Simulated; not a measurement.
# InSe: stress in a strained cell

Aim: deform InSe (zz strain of +1 %) and compute stress, forces and field gradients with LAPW, PAW and all-electron datasets made for the crystal.

Method: DFT PBEsol, scalar-relativistic.

## Step 1: The system as given

The structure is monoclinic, space group C2/m (No. 12). The conventional cell has a = 11.736 Å, b = 4.110 Å, c = 4.610 Å, α = 90.00°, β = 110.30°, γ = 90.00°. In (site symmetry m) is surrounded by 3 Se at 2.58 to 2.78 Å and 1 In at 2.74 Å. Se (site symmetry m) has 3 In at 2.58 to 2.78 Å as nearest neighbours.

Coordinates:

```
CELL_PARAMETERS angstrom
5.86790 -2.05500 0.00000
5.86790 2.05500 0.00000
-1.59942 0.00000 4.32366
ATOMIC_POSITIONS crystal
In 0.88400 0.88400 0.00500
In 0.11600 0.11600 0.99500
Se 0.66000 0.66000 0.64200
Se 0.34000 0.34000 0.35800
```

Atoms are numbered in the order of the input: In1, In2, Se3, Se4.

## Step 2: After the deformation

Space group C2/m before, C2/m after.

## Step 3: Full-potential LAPW

The input, input.yaml:

```yaml
crystal:
  lattice:
    - [5.8679026766, -2.055, 0.0]
    - [5.8679026766, 2.055, 0.0]
    - [-1.5994156962, 0.0, 4.3668929705]
  atoms:
    - { symbol: In, position: [0.884, 0.884, 0.005] }
    - { symbol: In, position: [0.116, 0.116, 0.995] }
    - { symbol: Se, position: [0.66, 0.66, 0.642] }
    - { symbol: Se, position: [0.34, 0.34, 0.358] }
kpoints:
  mp_grid: { grid: [7, 7, 6] }
  band_path:
    path:
      - [0.0, 0.0, 0.0]
      - [-0.2847749736, 0.2847749736, 0.0]
      - [-0.7152250264, -0.2847749736, 0.0]
      - [-0.5, -0.5, 0.0]
      - [0.0, 0.0, 0.0]
      - [-0.5, -0.5, 0.5]
      - [-0.7454055669, -0.2545944331, 0.5]
      - [-0.2545944331, 0.2545944331, 0.5]
      - [0.0, 0.0, 0.5]
    npoints: 5
scf:
  occupations: { method: fermi_dirac, width: 0.02 }
hamiltonian:
  xc: pbesol
  pseudopotentials: { kind: all_electron, lapw: { basis_error: 0.0005 } }
output:
  forces: true
  stress: true
  eigenvalues: true
```

On the command line:

```bash
dft run input.yaml --threads 1 --pin off --max-ram 6144MiB --backend cpu --events-out ev --progress --plain --runs-dir out
```

The program printed:

```text
LAPW: plane waves up to 8.989 Å⁻¹, error target 5.0e-4 eV per atom; small_component_spin mean_spin; Se in spheres of 1.249 Å, 24 of its electrons in bands, Dirac shells []; In in spheres of 1.341 Å, 21 of its electrons in bands, Dirac shells []
Engine: dft
Pseudopotentials: kind: all_electron
Pseudopotential: In, LAPW, valence charge 21, Koelling and Harmon's equation, gaussian nucleus
Pseudopotential: Se, LAPW, valence charge 24, Koelling and Harmon's equation, gaussian nucleus
Functional definition: PBEsol
  exchange = pbesol_x
  correlation = pbesol_c
Crystal: 4 atoms, lattice volume = 105.317 Å³
Basis set: ecut = 307.83898066889344 eV, 1287 PW (Γ), FFT grids on a1−a2, a2, a3, exchange–correlation at level 2
Bands: 54, of which v1, the nominal top of the filled ones, is band 45 counted from 1 (44 counted from 0)
Symmetry: 4 space group operations
Space group: C2/m (ITA 12), of the structure as read, at distance tolerance 4.7e-5 Å
k-points: 88 of 294
Non-local potential: In, projectors of the file, none
Non-local potential: Se, projectors of the file, none
Initial density: superposition of atomic densities (chi_scale 0.1, normalization cell, long waves kept (reshape's long-wave potential 0.04 eV rms))
Initial wavefunctions: plane waves of lowest kinetic energy (no species holds an atomic orbital)
Functional: x = pbesol(κ = 0.804, μ = 0.12345679012345678), c = pbesol(β = 0.046)
iter 1 solved again at ethr=1.56e-3 eV; its pass at ethr=1.00e-1 eV (dr2=1.41e0 eV) is discarded
SCF iter   1: F=—  HF=-452110.997774 eV  |F-HF|=—  |Δ(HF+E_count)|=         —  Δρ=2.62e-2  dr2=1.41e0  ethr=1.56e-3  ⟨swp⟩=2.0  Hψ=29954  notcnv=0
preconditioner: auto → Resta (q_TF=auto, 2.658 Å⁻¹)  ε∞=3.3  [insulator: Δε(μ)=1.174 eV  Ē_g=14.831 eV  σ=0.020 eV  W_gap=1.00  n_scr=32 (ndim 8)  ℏωp=22.3 eV  f_vac=0.052  D(μ)=0.00/eV (n_scr^D=0)  ε∞_Penn≈3.3]
SCF iter   2: F=—  HF=-452110.566998 eV  |F-HF|=—  |Δ(HF+E_count)|=   4.31e-1  Δρ=1.22e-2  dr2=2.26e-1  ethr=1.56e-3  ⟨swp⟩=2.3  Hψ=14539  notcnv=0
SCF iter   3: F=—  HF=-452110.524382 eV  |F-HF|=—  |Δ(HF+E_count)|=   4.26e-2  Δρ=5.72e-3  dr2=4.86e-2  ethr=2.51e-4  ⟨swp⟩=2.0  Hψ=14514  notcnv=0
iter 4 solved again at ethr=2.08e-6 eV; its pass at ethr=5.40e-5 eV (dr2=1.87e-3 eV) is discarded
SCF iter   4: F=—  HF=-452110.519556 eV  |F-HF|=—  |Δ(HF+E_count)|=         —  Δρ=1.28e-3  dr2=1.87e-3  ethr=2.08e-6  ⟨swp⟩=2.0  Hψ=24197  notcnv=0
the basis was enlarged: its passes take 762.0 KiB over the memory plan, 1 of 1 planned eigensolver slots
SCF iter   5: F=—  HF=-452110.518592 eV  |F-HF|=—  |Δ(HF+E_count)|=   9.63e-4  Δρ=3.07e-4  dr2=1.06e-4  ethr=2.07e-6  ⟨swp⟩=2.0  Hψ=13747  notcnv=0
SCF iter   6: F=—  HF=-452110.518687 eV  |F-HF|=—  |Δ(HF+E_count)|=   9.46e-5  Δρ=7.91e-5  dr2=7.29e-6  ethr=1.17e-7  ⟨swp⟩=3.0  Hψ=14274  notcnv=0
SCF iter   7: F=—  HF=-452110.518689 eV  |F-HF|=—  |Δ(HF+E_count)|=   1.89e-6  Δρ=4.06e-5  dr2=2.29e-6  ethr=8.10e-9  ⟨swp⟩=3.0  Hψ=14044  notcnv=0
SCF iter   8: F=—  HF=-452110.518691 eV  |F-HF|=—  |Δ(HF+E_count)|=   1.76e-6  Δρ=1.31e-5  dr2=2.52e-7  ethr=2.54e-9  ⟨swp⟩=3.0  Hψ=14292  notcnv=0
SCF iter   9: F=-452110.518691 eV  HF=-452110.518691 eV  |F-HF|=3.96e-9  |Δ(HF+E_count)|=   2.15e-7  Δρ=3.91e-6  dr2=2.44e-8  ethr=2.79e-10  ⟨swp⟩=3.0  Hψ=14290  notcnv=0
SCF 1 converged in 9 iterations: F = -452110.518691 eV  dr2 = 2.44e-8
NSCF: frozen V_eff on 41 k-points
SCF converged after 9 iterations
Free energy (F): -452110.518691 eV
Harris-Foulkes:  -452110.518691 eV  (|F-HF|=3.96e-9)
Internal energy: -452110.518691 eV  (E = F + TS)
E sigma→0 (E₀):  -452110.518691 eV
Fermi energy:    10.556722 eV
--- Per-component energies (eV) ---
  E_band       = -4339.820373
  E_kinetic    = 471076.132113
  E_xc         = -13259.461558
  E_electrostatic = -909927.189246  (all electrons and nuclei)
  E_smearing   = -0.000000  (= −TS)
  E_closure    = 0.000000  (closes the sum)
  E_atoms      = -452095.124779  (free atoms, spherical and without spin; not in F)
  Σ components = -452110.518691   (vs F -452110.518691, Δ=0.00e0)
  Basis errors (estimates in eV, not in F): energy 2.3e-4 per atom: plane waves 2.1e-4 (1.2e-4 summed), levels above the bands 1.8e-171, relativity 8.2e-9, radial functions 1.8e-5, core shells 4.7e-7; eigenvalues (radial functions only) 4.3e-7; not estimated: angular momenta, meshes, grids; target (lapw.basis_error) 5.0e-4; muffin-tin radii Se 1.249 Å, In 1.341 Å
--- Forces (eV/Å), atoms counted from 1 ---
  atom   1  In    -0.28082276     0.00000000     0.52113676
  atom   2  In     0.28082276     0.00000000    -0.52113676
  atom   3  Se    -0.65410960     0.00000000     0.08665099
  atom   4  Se     0.65410960     0.00000000    -0.08665099
  max |Σ_I F_I| component: 1.11e-16 eV/Å
--- Stress (GPa, compression-positive) ---
        1.369808       0.000000       1.956793
        0.000000      -1.886556       0.000000
        1.956793       0.000000      -1.415640
  P = ⅓ Tr σ = -0.6441 GPa (-6.441 kbar)
--- Band table (eV; the first three rows and the last of 88) ---
  k-point 0: bands = ["-196.9472", "-196.9472", "-136.6366", "-136.6366", "-136.6015", "-136.6015", "-136.5966", "-136.5966", "-104.8912", "-104.8890", "-63.4337", "-63.4315", "-63.4300", "-63.4293", "-63.4008", "-63.3715", "-37.0659", "-37.0654", "-37.0555", "-37.0549", "-37.0530", "-37.0526", "-37.0266", "-37.0260", "-37.0244", "-37.0241", "-4.5086", "-4.4779", "-4.1707", "-4.1440", "-4.1010", "-4.0977", "-4.0756", "-4.0005", "-3.9881", "-3.8374", "-3.2881", "-1.3263", "5.4144", "6.0396", "6.1394", "7.3440", "7.9043", "8.3397", "9.0338", "12.8604", "13.5633", "14.4095", "14.7001", "15.3573", "15.3861", "17.0627", "18.6363", "19.8610"]
  k-point 1: bands = ["-196.9472", "-196.9472", "-136.6366", "-136.6366", "-136.6015", "-136.6015", "-136.5966", "-136.5966", "-104.8912", "-104.8890", "-63.4337", "-63.4315", "-63.4300", "-63.4293", "-63.4008", "-63.3715", "-37.0659", "-37.0654", "-37.0554", "-37.0549", "-37.0530", "-37.0526", "-37.0265", "-37.0260", "-37.0244", "-37.0241", "-4.5132", "-4.4790", "-4.1714", "-4.1373", "-4.1013", "-4.1009", "-4.0770", "-3.9940", "-3.9876", "-3.8372", "-3.1607", "-1.4550", "4.8368", "5.7390", "6.3437", "7.8455", "8.0153", "9.0294", "9.0880", "12.5096", "12.6036", "14.1871", "14.5523", "15.5795", "16.4784", "17.0395", "17.9251", "19.1512"]
  k-point 2: bands = ["-196.9472", "-196.9472", "-136.6366", "-136.6366", "-136.6015", "-136.6015", "-136.5966", "-136.5966", "-104.8912", "-104.8890", "-63.4337", "-63.4315", "-63.4300", "-63.4293", "-63.4008", "-63.3715", "-37.0659", "-37.0653", "-37.0554", "-37.0550", "-37.0529", "-37.0527", "-37.0264", "-37.0261", "-37.0243", "-37.0241", "-4.5196", "-4.4816", "-4.1730", "-4.1273", "-4.1065", "-4.0995", "-4.0801", "-3.9867", "-3.9838", "-3.8358", "-2.8089", "-1.8086", "4.1180", "5.1761", "7.1002", "8.3142", "8.6868", "9.1116", "9.6584", "11.6323", "11.8934", "13.5999", "14.5229", "16.1376", "16.3745", "16.7295", "17.8437", "19.1677"]
  k-point 87: bands = ["-196.9472", "-196.9472", "-136.6366", "-136.6366", "-136.6015", "-136.6015", "-136.5966", "-136.5966", "-104.8912", "-104.8890", "-63.4339", "-63.4314", "-63.4300", "-63.4293", "-63.4004", "-63.3719", "-37.0661", "-37.0651", "-37.0555", "-37.0549", "-37.0530", "-37.0526", "-37.0263", "-37.0262", "-37.0243", "-37.0241", "-4.5660", "-4.2976", "-4.2865", "-4.2323", "-4.1556", "-4.0744", "-4.0708", "-4.0362", "-3.9157", "-3.8140", "-2.4953", "-1.8273", "3.8451", "4.7713", "7.1511", "7.6109", "8.8322", "8.9187", "9.8549", "11.9761", "13.2718", "13.3440", "14.4712", "15.7633", "16.2961", "16.9311", "17.8996", "18.7042"]
```

It took 3.3 min on 1 thread of Arm Neoverse V1, shared host; peak memory 1.1 GiB.

In short: pressure -0.64 GPa; gap 0.87 eV; largest force 0.660 eV/Å.

## Step 4: Frozen-core PAW

The input, input.yaml:

```yaml
crystal:
  lattice:
    - [5.8679026766, -2.055, 0.0]
    - [5.8679026766, 2.055, 0.0]
    - [-1.5994156962, 0.0, 4.3668929705]
  atoms:
    - { symbol: In, position: [0.884, 0.884, 0.005] }
    - { symbol: In, position: [0.116, 0.116, 0.995] }
    - { symbol: Se, position: [0.66, 0.66, 0.642] }
    - { symbol: Se, position: [0.34, 0.34, 0.358] }
kpoints:
  mp_grid: { grid: [7, 7, 6] }
scf:
  occupations: { method: fermi_dirac, width: 0.02 }
hamiltonian:
  xc: pbesol
  pseudopotentials: { kind: paw }
output:
  forces: true
  stress: true
  eigenvalues: true
  efg: { contact_densities: true }
```

On the command line:

```bash
dft run input.yaml --threads 1 --pin off --max-ram 6144MiB --backend cpu --events-out ev --progress --plain --runs-dir out
```

The program printed:

```text
In: output.efg is read without spin–orbit coupling, which moves field gradients at and beside such atoms by some per cent and up to a factor of two; PAW files take it under magnetization.noncollinear and magnetization.spin_orbit
[... 1 set-up line as earlier in the session ...]
Pseudopotentials: kind: paw
Pseudopotential: In, paw, valence charge 13, recommended cutoff 420 eV (normal)
Pseudopotential: Se, paw, valence charge 16, recommended cutoff 420 eV (normal)
[... 3 set-up lines as earlier in the session ...]
Crystal: 4 atoms, lattice volume = 105.317 Å³
Basis set: ecut = 420 eV, 2059 PW (Γ), exchange–correlation on 90×90×64 points (8 copies of the dense FFT grid, shifted against one another)
Bands: 35, of which v1, the nominal top of the filled ones, is band 29 counted from 1 (28 counted from 0)
[... 2 set-up lines as earlier in the session ...]
k-points: 88 of 294
Non-local potential: In, projectors of the file, l = 0: 2, l = 1: 2, l = 2: 2, l = 3: 2
Non-local potential: Se, projectors of the file, l = 0: 2, l = 1: 2, l = 2: 3, l = 3: 1
PAW form: soft (Blöchl's): semilocal exchange-correlation on the pseudo side does not see the compensation charge
PAW frozen core: In, regenerated for the run's functional, and the local potential with it (the file was generated under x = pbe(κ = 0.804, μ = 0.2195149727645171), c = pbe(β = 0.06672455060314922))
PAW frozen core: Se, regenerated for the run's functional, and the local potential with it (the file was generated under x = pbe(κ = 0.804, μ = 0.2195149727645171), c = pbe(β = 0.06672455060314922))
PAW one-centre angular grid: In, 590 points (default); XC on 64 Gauss nodes
PAW one-centre angular grid: Se, 590 points (default); XC on 64 Gauss nodes
Initial density: superposition of atomic densities (neutral atoms: chi_scale 0, normalization atom), corrected by the library's trained network
Initial wavefunctions: pseudopotential atomic-orbital guess
[... 1 set-up line as earlier in the session ...]
SCF iter   1: F=—  HF=-21901.014778 eV  |F-HF|=—  |Δ(HF+E_count)|=         —  Δρ=3.54e-3  dr2=1.81e-2  ethr=1.77e-3  ⟨swp⟩=7.1  Hψ=13134  notcnv=0
preconditioner: auto → Resta (q_TF=auto, 2.470 Å⁻¹)  ε∞=3.6  [insulator: Δε(μ)=0.877 eV  Ē_g=13.858 eV  σ=0.020 eV  W_gap=1.00  n_scr=32 (ndim 8)  ℏωp=22.3 eV  f_vac=0.016  D(μ)=0.00/eV (n_scr^D=0)  ε∞_Penn≈3.6]
SCF iter   2: F=—  HF=-21901.008026 eV  |F-HF|=—  |Δ(HF+E_count)|=   6.75e-3  Δρ=1.46e-3  dr2=2.54e-3  ethr=3.12e-5  ⟨swp⟩=2.9  Hψ=6445  notcnv=0  defer=141
SCF iter   3: F=—  HF=-21901.007528 eV  |F-HF|=—  |Δ(HF+E_count)|=   4.99e-4  Δρ=4.14e-4  dr2=2.11e-4  ethr=4.39e-6  ⟨swp⟩=2.0  Hψ=4951  notcnv=0  defer=53
automatic band count: iteration 3 solves 34 bands in place of 35: the levels show a gap, and the empty bands left out lie too high to hold charge; the band table lists the bands solved (type scf.n_extra_bands for more)
SCF iter   4: F=—  HF=-21901.007553 eV  |F-HF|=—  |Δ(HF+E_count)|=   2.56e-5  Δρ=1.64e-4  dr2=3.03e-5  ethr=3.63e-7  ⟨swp⟩=2.0  Hψ=3515  notcnv=0  defer=53
SCF iter   5: F=—  HF=-21901.007565 eV  |F-HF|=—  |Δ(HF+E_count)|=   1.19e-5  Δρ=2.84e-5  dr2=1.20e-6  ethr=5.23e-8  ⟨swp⟩=2.3  Hψ=4253  notcnv=0  defer=53
SCF iter   6: F=—  HF=-21901.007566 eV  |F-HF|=—  |Δ(HF+E_count)|=   7.93e-7  Δρ=8.29e-6  dr2=9.15e-8  ethr=1.72e-10  ⟨swp⟩=5.4  Hψ=14561  notcnv=0
SCF iter   7: F=-21901.007566 eV  HF=-21901.007566 eV  |F-HF|=7.42e-9  |Δ(HF+E_count)|=   1.67e-9  Δρ=3.34e-6  dr2=1.24e-8  ethr=1.58e-10  ⟨swp⟩=4.0  Hψ=11023  notcnv=0
SCF 1 converged in 7 iterations: F = -21901.007566 eV  dr2 = 1.24e-8
SCF converged after 7 iterations
Free energy (F): -21901.007566 eV
Harris-Foulkes:  -21901.007566 eV  (|F-HF|=7.42e-9)
Internal energy: -21901.007566 eV  (E = F + TS)
E sigma→0 (E₀):  -21901.007566 eV
Fermi energy:    8.644575 eV
--- Per-component energies (eV) ---
  E_band       = -843.257559
  E_kinetic    = 722.328415
  E_local      = -7347.590024  (includes V_loc(G=0)·N_el)
  E_nonlocal   = -448.300752
  E_hartree    = 3397.631052
  E_xc         = -633.207810
  E_vxc        = -395.371476  (∫ρ·V_xc dr)
  E_paw        = -11903.547568  (= ΣΔE_a)
  E_vpaw       = -169.588390  (= ΣTr[D̂ρ^β])
  E_aug_tail   = -0.001153  (compensation charges beyond the density's cutoff)
  E_ewald      = -5690.808431
  E_core_change = 2.488706  (= ΣΔE_core)
  E_smearing   = -0.000000  (= −TS)
  E_closure    = 0.000000  (closes the sum)
  Σ components = -21901.007566   (vs F -21901.007566, Δ=0.00e0)
--- Forces (eV/Å), atoms counted from 1 ---
  atom   1  In    -0.28154678     0.00000000     0.52163623
  atom   2  In     0.28154678     0.00000000    -0.52163623
  atom   3  Se    -0.65421241     0.00000000     0.08768680
  atom   4  Se     0.65421241     0.00000000    -0.08768680
  max |Σ_I F_I| component: 1.39e-17 eV/Å
--- Stress (GPa, compression-positive) ---
        1.360222       0.000000       1.958082
        0.000000      -1.897005       0.000000
        1.958082       0.000000      -1.424476
  P = ⅓ Tr σ = -0.6538 GPa (-6.538 kbar)
--- PAW observables at the nuclei: V_zz in 10²¹ V/m², potentials from the cell's mean, atoms counted from 1 ---
  atom   1  In V_zz =   -18.000378   η = 0.0737   by run symmetry: allowed
            electrostatic potential = -7937.152446 V   contact ρ = 1131374.949744 e/Å³
  atom   2  In V_zz =   -18.000378   η = 0.0737   by run symmetry: allowed
            electrostatic potential = -7937.152446 V   contact ρ = 1131374.949744 e/Å³
  atom   3  Se V_zz =    +7.691796   η = 0.2388   by run symmetry: allowed
            electrostatic potential = -4711.239473 V   contact ρ = 262403.861137 e/Å³
  atom   4  Se V_zz =    +7.691796   η = 0.2388   by run symmetry: allowed
            electrostatic potential = -4711.239473 V   contact ρ = 262403.861137 e/Å³
--- Band table (eV; the first three rows and the last of 88) ---
  k-point 0: bands = ["-38.9922", "-38.9918", "-38.9810", "-38.9805", "-38.9783", "-38.9779", "-38.9491", "-38.9485", "-38.9469", "-38.9466", "-6.4178", "-6.3859", "-6.0809", "-6.0575", "-6.0150", "-6.0117", "-5.9890", "-5.9105", "-5.8977", "-5.7458", "-5.1997", "-3.2374", "3.5029", "4.1280", "4.2272", "5.4320", "5.9925", "6.4288", "7.1221", "10.9479", "11.6511", "12.4970", "12.7873", "13.4458"]
  k-point 1: bands = ["-38.9923", "-38.9918", "-38.9810", "-38.9805", "-38.9783", "-38.9779", "-38.9491", "-38.9486", "-38.9469", "-38.9466", "-6.4226", "-6.3870", "-6.0817", "-6.0509", "-6.0153", "-6.0149", "-5.9903", "-5.9037", "-5.8972", "-5.7456", "-5.0724", "-3.3662", "2.9256", "3.8270", "4.4317", "5.9335", "6.1035", "7.1184", "7.1763", "10.5973", "10.6913", "12.2746", "12.6404", "13.6675"]
  k-point 2: bands = ["-38.9923", "-38.9917", "-38.9809", "-38.9805", "-38.9782", "-38.9780", "-38.9490", "-38.9486", "-38.9468", "-38.9467", "-6.4291", "-6.3896", "-6.0834", "-6.0410", "-6.0205", "-6.0134", "-5.9934", "-5.8963", "-5.8933", "-5.7442", "-4.7206", "-3.7199", "2.2070", "3.2639", "5.1883", "6.4024", "6.7745", "7.2000", "7.7473", "9.7202", "9.9815", "11.6874", "12.6105", "14.2255"]
  k-point 87: bands = ["-38.9925", "-38.9915", "-38.9811", "-38.9804", "-38.9783", "-38.9779", "-38.9489", "-38.9488", "-38.9468", "-38.9466", "-6.4749", "-6.2072", "-6.1965", "-6.1424", "-6.0689", "-5.9885", "-5.9845", "-5.9490", "-5.8253", "-5.7221", "-4.4072", "-3.7384", "1.9333", "2.8601", "5.2390", "5.6990", "6.9203", "7.0069", "7.9436", "10.0635", "11.3596", "11.4322", "12.5596", "13.8506"]
```

It took 27 s on 1 thread of Arm Neoverse V1, shared host; peak memory 0.58 GiB.

Result: pressure -0.65 GPa; gap on the k mesh 0.90 eV; largest force 0.660 eV/Å; Vzz In1 -18.00 (η = 0.07), Se3 7.69 (η = 0.24) (10²¹ V/m²).

[end of part 1 of 2]
